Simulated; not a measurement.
# GaGe: one candidate structure

Where does GaGe go from the start given, structure listed in a database for this formula (F-43m, No. 216)?

Computed with an electronic-structure code (DFT r2SCAN, scalar-relativistic, plane waves, PAW, unless a step's input says otherwise).

### 1 The structure to begin with

Symmetry: F-43m, No. 216, cubic system. The conventional cell has a = 5.796 Å, b = 5.796 Å, c = 5.796 Å, α = 90.00°, β = 90.00°, γ = 90.00°. Ga (site symmetry -43m) has 4 Ge at 2.51 Å as nearest neighbours. Around Ge (site symmetry -43m) lie 4 Ga at 2.51 Å.

Coordinates:

```cif
data_structure
_symmetry_space_group_name_H-M 'F-43m'
_symmetry_Int_Tables_number 216
_cell_length_a 5.7957
_cell_length_b 5.7957
_cell_length_c 5.7957
_cell_angle_alpha 90.000
_cell_angle_beta 90.000
_cell_angle_gamma 90.000
_cell_volume 194.68
loop_
_atom_site_label
_atom_site_type_symbol
_atom_site_symmetry_multiplicity
_atom_site_Wyckoff_symbol
_atom_site_fract_x
_atom_site_fract_y
_atom_site_fract_z
_atom_site_occupancy
Ga1 Ga 4 c 0.25000 0.25000 0.25000 1
Ge1 Ge 4 a 0.00000 0.00000 0.00000 1
```

### 2 Probe: one point at the start

File input.yaml:

```yaml
crystal:
  lattice:
    - [0.0, 2.897844, 2.897844]
    - [2.897844, 0.0, 2.897844]
    - [2.897844, 2.897844, 0.0]
  atoms:
    - { symbol: Ga, position: [0.75, 0.75, 0.75] }
    - { symbol: Ge, position: [0.0, 0.0, 0.0] }
basis:
  ecutwfc: 500
kpoints:
  mp_grid: { grid: [6, 6, 6] }
hamiltonian:
  xc: r2scan
scf:
  occupations: { method: gaussian, width: 0.1 }
  lower_state_search: "off"
output:
  forces: true
  stress: true
  eigenvalues: true
```

Launch:

```console
> dft run input.yaml --threads 1 --pin off --max-ram 2560MiB --backend cpu --events-out ev --progress --plain --runs-dir out
```

Log:

```text
[... 35 lines left out ...]
SCF 1 converged in 7 iterations: F = -8092.829900 eV  dr2 = 2.40e-8
SCF converged after 7 iterations
Free energy (F): -8092.829900 eV
Harris-Foulkes:  -8092.829900 eV  (|F-HF|=3.98e-8)
Internal energy: -8092.819448 eV  (E = F + TS)
E sigma→0 (E₀):  -8092.824674 eV
Entropy (-TS):   -0.010452 eV (-5.226 meV/atom)
Fermi energy:    6.002288 eV
--- Per-component energies (eV) ---
  E_band       = -257.375199
  E_kinetic    = 223.949137
  E_local      = -4642.433197  (includes V_loc(G=0)·N_el)
  E_nonlocal   = 843.092726
  E_hartree    = 2090.199274
  E_xc         = -130.596213
  E_vxc        = -126.441308  (∫ρ·V_xc dr)
  E_paw        = -4033.755962  (= ΣΔE_a)
  E_vpaw       = -743.100674  (= ΣTr[D̂ρ^β])
  E_aug_tail   = -0.000025  (compensation charges beyond the density's cutoff)
  E_vtau       = 7.160405  (kinetic-family band-sum trace: ∫τ·v_τ [+ j·A + Jᵃ·Aᵃ] dr)
  E_ewald      = -2441.536352
  E_core_change = -1.738836  (= ΣΔE_core)
  E_smearing   = -0.010452  (= −TS)
  E_closure    = 0.000000  (closes the sum)
  Σ components = -8092.829900   (vs F -8092.829900, Δ=0.00e0)
--- Forces (eV/Å), atoms counted from 1 ---
  atom   1  Ga     0.00000000     0.00000000     0.00000000
  atom   2  Ge    -0.00000000     0.00000000     0.00000000
  max |Σ_I F_I| component: 3.70e-17 eV/Å
--- Stress (GPa, compression-positive) ---
       -2.242177      -0.000000       0.000000
       -0.000000      -2.242177      -0.000000
        0.000000      -0.000000      -2.242177
  P = ⅓ Tr σ = -2.2422 GPa (-22.422 kbar)
--- Band table (eV; the first three rows and the last of 16) ---
  k-point 0: bands = ["-18.3696", "-18.3696", "-18.3696", "-18.3472", "-18.3472", "-8.6264", "-8.6264", "-8.6264", "-8.5608", "-8.5608", "-4.8450", "7.8895", "7.8895", "7.8895", "8.7067", "10.7535", "10.7535", "10.7535"]
  k-point 1: bands = ["-18.3695", "-18.3688", "-18.3688", "-18.3470", "-18.3470", "-8.6339", "-8.6216", "-8.6216", "-8.5611", "-8.5611", "-4.5056", "5.0071", "7.3917", "7.3917", "9.3299", "11.4162", "11.4162", "12.3559"]
  k-point 2: bands = ["-18.3693", "-18.3674", "-18.3674", "-18.3464", "-18.3464", "-8.6488", "-8.6134", "-8.6134", "-8.5602", "-8.5602", "-3.5749", "2.0725", "6.7520", "6.7520", "8.7874", "11.8774", "11.8774", "15.0129"]
  k-point 15: bands = ["-18.3709", "-18.3657", "-18.3633", "-18.3483", "-18.3443", "-8.6713", "-8.5963", "-8.5902", "-8.5726", "-8.5570", "-1.6017", "0.2460", "4.0960", "4.1865", "10.7031", "10.8262", "14.6424", "14.7923"]
```

Run time: 2.2 s. Hardware: 1 thread of Intel Xeon 6975P-C (Granite Rapids), shared host; peak memory 0.48 GiB.

The probe gives pressure -2.2 GPa, largest force 0.00 eV/Å, gap on this mesh none (metal). By this gap the next run takes a mesh of 16×16×16.

(Continued in part 2 of 2.)
